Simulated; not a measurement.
# AlGaN2: a line through an energy map, part 2 of 2

One line of a two-coordinate grid on AlGaN2 (P-4m2, No. 115; 8 atoms in the cell): shift of Al1 along [0 0 1] is varied, at shift of Al1 along [1 0 0] = −0.235 Å.

DFT PBEsol, scalar-relativistic, plane waves, PAW. Earlier steps stand in the parts before.

## Step 10: The run at (−0.235 Å, 0.235 Å)

File input.yaml:

```yaml
crystal:
  lattice:
    - [0.0, 0.0, 4.4229814814]
    - [3.1426171979, 3.1426171979, 0.0]
    - [-3.1426171979, 3.1426171979, 0.0]
  atoms:
    - { symbol: Al, position: [0.5531315813, 0.4626107818, 0.0373892182] }
    - { symbol: Al, position: [0.5, 0.0, 0.5] }
    - { symbol: Ga, position: [0.0, 0.5, 0.5] }
    - { symbol: Ga, position: [0.0, 0.0, 0.0] }
    - { symbol: "N", position: [0.7396036575, 0.25, 0.75] }
    - { symbol: "N", position: [0.7396036575, 0.75, 0.25] }
    - { symbol: "N", position: [0.2603963425, 0.75, 0.75] }
    - { symbol: "N", position: [0.2603963425, 0.25, 0.25] }
basis:
  ecutwfc: 420
kpoints:
  mp_grid: { grid: [6, 6, 6] }
hamiltonian:
  xc: pbesol
  pseudopotentials: { kind: paw, paw: { folder: soft_1 } }
scf:
  occupations: { method: gaussian, width: 0.05 }
output:
  forces: true
  stress: true
  eigenvalues: true
```

Started as:

```sh
$ dft run input.yaml --threads 2 --pin off --max-ram 4096MiB --backend cpu --events-out ev --progress --plain --runs-dir out
```

The program printed, cut to the lines that bear on the results:

```text
[...]
SCF converged after 10 iterations
Free energy (F): -10056.677350 eV
[...]
E sigma→0 (E₀):  -10056.677350 eV
Fermi energy:    9.360464 eV
[...]
--- Forces (eV/Å), atoms counted from 1 ---
  atom   1  Al     2.62085563     0.00000000    -3.45140312
  atom   2  Al    -1.07312256     0.00000000    -0.69790873
  atom   3  Ga    -0.17860577     0.95601881     1.07235334
  atom   4  Ga    -0.17860577    -0.95601881     1.07235334
  atom   5  N     -0.08616892    -0.96475221     0.74501111
  atom   6  N     -0.08616892     0.96475221     0.74501111
  atom   7  N     -0.53673862     0.00000000     0.38248941
  atom   8  N     -0.48143634     0.00000000     0.13211295
[...]
--- Stress (GPa, compression-positive) ---
        1.038015       0.000000       1.053730
        0.000000       5.040091      -0.000000
        1.053712      -0.000000       1.136494
  P = ⅓ Tr σ = 2.4049 GPa (24.049 kbar)
--- Band table (eV; the first three rows and the last of 68) ---
[...]
```

Run time: 21 s. Hardware: 2 threads of Arm Neoverse N1, shared host; peak memory 0.41 GiB.

That is 0.83 eV from the zero.

## Step 11: Grid point (−0.235 Å, 0.352 Å)

input.yaml: that of step 10 with these lines changed.

```diff
@@ -6,3 +6,3 @@
   atoms:
-    - { symbol: Al, position: [0.5531315813, 0.4626107818, 0.0373892182] }
+    - { symbol: Al, position: [0.5796973719, 0.4626107818, 0.0373892182] }
     - { symbol: Al, position: [0.5, 0.0, 0.5] }
@@ -27 +27,5 @@
   eigenvalues: true
+  write_density: true
+  write_potential: true
+  elf: true
+  volumetric_format: npy
```

Started as:

```sh
$ dft run input.yaml --threads 2 --pin off --max-ram 4096MiB --backend cpu --events-out ev --progress --plain --runs-dir out
```

The program printed:

```text
[... 42 lines left out ...]
SCF 1 converged in 10 iterations: F = -10056.148205 eV  dr2 = 1.33e-8
SCF converged after 10 iterations
Free energy (F): -10056.148205 eV
Harris-Foulkes:  -10056.148205 eV  (|F-HF|=4.58e-9)
Internal energy: -10056.148205 eV  (E = F + TS)
E sigma→0 (E₀):  -10056.148205 eV
Fermi energy:    9.295383 eV
--- Per-component energies (eV) ---
  E_band       = -6.288466
  E_kinetic    = 793.752384
  E_local      = -3854.409022  (includes V_loc(G=0)·N_el)
  E_nonlocal   = -16.728548
  E_hartree    = 2232.863613
  E_xc         = -438.770662
  E_vxc        = -474.461541  (∫ρ·V_xc dr)
  E_paw        = -5321.218312  (= ΣΔE_a)
  E_vpaw       = -920.173256  (= ΣTr[D̂ρ^β])
  E_aug_tail   = 0.003007  (compensation charges beyond the density's cutoff)
  E_ewald      = -3453.517297
  E_core_change = 1.876632  (= ΣΔE_core)
  E_smearing   = -0.000000  (= −TS)
  E_closure    = 0.000000  (closes the sum)
  Σ components = -10056.148205   (vs F -10056.148205, Δ=0.00e0)
--- Forces (eV/Å), atoms counted from 1 ---
  atom   1  Al     1.76611443     0.00000000    -5.48002528
  atom   2  Al    -1.07082431     0.00000000    -0.99293088
  atom   3  Ga    -0.21312610     1.00845048     1.56918279
  atom   4  Ga    -0.21312610    -1.00845048     1.56918279
  atom   5  N      0.06997222    -1.80634410     1.16165488
  atom   6  N      0.06997222     1.80634410     1.16165488
  atom   7  N     -0.37131488     0.00000000     0.35476924
  atom   8  N     -0.03764988     0.00000000     0.65652196
  max |Σ_I F_I| component: 1.76e-5 eV/Å
--- Stress (GPa, compression-positive) ---
        1.689304       0.000000      -0.010982
        0.000000      10.233010      -0.000000
       -0.011003      -0.000000      -0.154128
  P = ⅓ Tr σ = 3.9227 GPa (39.227 kbar)
--- Band table (eV; the first three rows and the last of 68) ---
  k-point 0: bands = ["-7.4001", "-6.1060", "-5.8777", "-5.5197", "-4.8260", "-4.8140", "-4.7982", "-4.7603", "-4.6455", "-4.6414", "-4.6001", "-3.5493", "-3.4688", "-2.9358", "1.9957", "2.6271", "3.1752", "5.4672", "5.8055", "5.9073", "5.9212", "6.0740", "6.3601", "8.0779", "8.3105", "8.6742", "9.9165", "11.3152", "12.0831", "12.2132", "14.5336", "15.6263", "16.4187", "19.4249"]
  k-point 1: bands = ["-7.2881", "-6.1442", "-5.8791", "-5.5234", "-4.8226", "-4.8039", "-4.7999", "-4.7400", "-4.6733", "-4.6543", "-4.6105", "-3.6957", "-3.4333", "-2.9941", "2.2620", "2.7479", "3.3512", "5.2155", "5.5679", "5.6559", "5.7910", "6.1269", "6.3139", "7.7230", "8.0021", "8.3994", "10.4774", "11.8986", "12.6241", "12.7101", "14.8461", "16.0317", "16.7335", "18.9531"]
  k-point 2: bands = ["-6.9862", "-6.2863", "-5.8820", "-5.5339", "-4.8254", "-4.7806", "-4.7587", "-4.7409", "-4.6883", "-4.6784", "-4.6329", "-4.1266", "-3.3497", "-2.9844", "2.8057", "3.0583", "3.8098", "4.7009", "4.9975", "5.1784", "5.4134", "6.4233", "6.5109", "6.7071", "7.6201", "7.9629", "11.5572", "12.9552", "13.8031", "13.9181", "15.4943", "16.7146", "17.5621", "18.2103"]
  k-point 67: bands = ["-6.5143", "-6.2601", "-6.0033", "-5.5419", "-4.8089", "-4.7825", "-4.6949", "-4.6797", "-4.6792", "-4.6640", "-4.1973", "-3.8885", "-3.7293", "-3.1749", "0.7430", "1.7116", "1.7892", "2.5287", "6.3759", "6.9762", "7.2205", "7.4568", "7.5706", "7.8750", "8.1468", "8.5249", "13.0965", "13.4484", "14.2603", "14.6485", "15.8919", "17.5123", "17.8145", "17.8833"]
```

Wall time 27 s (2 threads of Arm Neoverse N1, shared host); peak memory 0.42 GiB.

The maps below are laid out on this run's own conventional cell (a, b, c = 6.285, 6.285, 4.423 Å).

Density in a lattice plane of the grid's cell (edges 6.29 and 4.42 Å, at 0.000 of the third edge), which holds Ga and N.

Ten even steps from '0' (0.05 e/Å³) to '9' (51.28 e/Å³):
```
320000000002320000000002
000000000000000000000000
000000000000000000000000
000000000000000000000000
000000000000000000000000
000000000000000000000000
000000000000000000000000
000000000000000000000000
000000000000000000000000
000000000000000000000000
000000000000000000000000
000000000000000000000000
320000000002320000000002
950000000005950000000005
```
Columns run along the first of these edges and rows up along the second, over one cell in 24 and 14 even steps from the bottom left corner. Atoms in the plane (fractional): Ga at (0.50, 0.00), Ga at (0.00, 0.00), N at (0.25, 0.74), N at (0.75, 0.74).

ELF in the same plane.

Ten even steps from '0' (0.01) to '9' (0.83):
```
001368886310001368886310
113599899631113599899631
224895259842224895259842
125884148952125884148952
014798889741014798889741
002589998520002589998520
000257875200000257875200
000012321000000012321000
000000000000000000000000
111100000011111100000011
222110001122222110001122
112210001221112210001221
001222112210001222112210
500234543200300234543200
```
Columns run along the first of these edges and rows up along the second, over one cell in 24 and 14 even steps from the bottom left corner. Atoms in the plane (fractional): Ga at (0.50, 0.00), Ga at (0.00, 0.00), N at (0.25, 0.74), N at (0.75, 0.74).

Both are smooth fields of the valence electrons: close to the nuclei they are not physical.

Outside the cores ELF peaks at 0.90 on the N–Al line, 0.7 Å from N; 0.84 on the N–Ga line, 0.7 Å from N; 0.83 in the shell around N, 0.7 Å from N.

That is 1.35 eV from the zero.

## Step 12: The run at (−0.235 Å, 0.470 Å)

input.yaml: that of step 11 with these lines changed.

```diff
@@ -6,3 +6,3 @@
   atoms:
-    - { symbol: Al, position: [0.5796973719, 0.4626107818, 0.0373892182] }
+    - { symbol: Al, position: [0.6062631625, 0.4626107818, 0.0373892182] }
     - { symbol: Al, position: [0.5, 0.0, 0.5] }
@@ -27,5 +27 @@
   eigenvalues: true
-  write_density: true
-  write_potential: true
-  elf: true
-  volumetric_format: npy
```

Started as:

```sh
$ dft run input.yaml --threads 2 --pin off --max-ram 4096MiB --backend cpu --events-out ev --progress --plain --runs-dir out
```

The program printed, cut to the lines that bear on the results:

```text
Warning: <dir> the record states the generating functional pbe (its physics header spells it `PBE`), which answers neither for hamiltonian.xc's functional nor for the pbesol family's — results may be inconsistent (PPs are generated against a specific XC)
[...]
Warning: RAYON_NUM_THREADS=2 ignored (pool sized by the plan → 2); use --threads N
[...]
Pseudopotentials: kind: paw
Pseudopotential: Al, paw, valence charge 3, recommended cutoff 420 eV (normal), <dir>
Pseudopotential: Ga, paw, valence charge 13, recommended cutoff 420 eV (normal), <dir>
Pseudopotential: N, paw, valence charge 5, recommended cutoff 420 eV (normal), <dir>
Functional definition: PBEsol
[...]
Crystal: 8 atoms, lattice volume = 87.363 Å³
Basis set: ecut = 420 eV, 1743 PW (Γ), exchange–correlation on 60×60×60 points (8 copies of the dense FFT grid, shifted against one another)
Bands: 34, of which v1, the nominal top of the filled ones, is band 26 counted from 1 (25 counted from 0)
Symmetry: 2 space group operations
[...]
SCF iter  10: F=-10055.409673 eV  HF=-10055.409673 eV  |F-HF|=2.95e-8  |Δ(HF+E_count)|=   1.03e-7  Δρ=7.18e-6  dr2=4.33e-8  ethr=1.92e-10  ⟨swp⟩=7.8  Hψ=10042  notcnv=0
[...]
SCF converged after 10 iterations
Free energy (F): -10055.409673 eV
[...]
E sigma→0 (E₀):  -10055.409673 eV
Fermi energy:    9.243171 eV
[...]
--- Forces (eV/Å), atoms counted from 1 ---
  atom   1  Al     1.09459183     0.00000000    -6.99527210
  atom   2  Al    -1.05278032     0.00000000    -1.24815499
  atom   3  Ga    -0.26011682     1.07802632     2.03328611
  atom   4  Ga    -0.26011682    -1.07802632     2.03328611
  atom   5  N      0.25643706    -2.81779420     1.48931957
  atom   6  N      0.25643706     2.81779420     1.48931957
  atom   7  N     -0.20016850     0.00000000     0.26867185
  atom   8  N      0.16575756     0.00000000     0.92952877
[...]
--- Stress (GPa, compression-positive) ---
        3.185796       0.000000      -0.740308
        0.000000      16.750231      -0.000000
       -0.740310      -0.000000      -1.685193
  P = ⅓ Tr σ = 6.0836 GPa (60.836 kbar)
--- Band table (eV; the first three rows and the last of 68) ---
[...]
```

Wall time 23 s (2 threads of Arm Neoverse N1, shared host); peak memory 0.41 GiB.

That is 2.09 eV from the zero.

## Step 13: What came out

This closing draws on all 2 parts.

```
shift of Al1 along [0 0 1] (Å)  step  energy (eV)  slope (eV per Å)  pressure (GPa)  band gap on the k-mesh (eV)  largest force on an atom (eV/Å)
                        −0.470     3         3.85             −11.4            12.5                         1.74                             20.5
                        −0.352     4         2.62              −9.6             8.7                         2.06                             16.3
                        −0.235     6         1.63              −7.1             5.6                         2.33                             12.2
                        −0.117     7         0.95              −4.4             3.3                         2.43                              8.5
                         0.000     8         0.59              −1.6             2.0                         2.24                              5.5
                         0.117     9         0.56               1.0             1.7                         1.95                              3.9
                         0.235    10         0.83               3.5             2.4                         1.60                              4.3
                         0.352    11         1.35               5.5             3.9                         1.24                              5.8
                         0.470    12         2.09               7.0             6.1                         0.89                              7.1
```

Energies count from the relaxed crystal. Slopes come from the forces (and the stress, where the cell changes), not from differences of energies.

```
                                                                      run       outcome
step 5, run with symmetry.detect false, ecutwfc left out (against step 4)  0.0 meV/atom
```

**Reading.** The lowest point computed on the line is at 0.117 Å, 0.56 eV from the zero. Energies and slopes round the minimum, fitted together, put the minimum at 0.0711 Å, with a curvature of about 23 eV per Å². The highest point computed, at −0.470 Å, lies 3.29 eV above the lowest. This is one cut through a surface in two coordinates; the map's lowest point lies off it. The host is rigid and the atom is kept to this plane, so wells and barriers of the map are not those of diffusion. Where forces pass 15 eV/Å atoms stand far too close, the PAW spheres overlap strongly and those numbers are rough.

These are semilocal Kohn-Sham gaps, which aren't the measured quantity. Such gaps usually fall short of the measured ones.
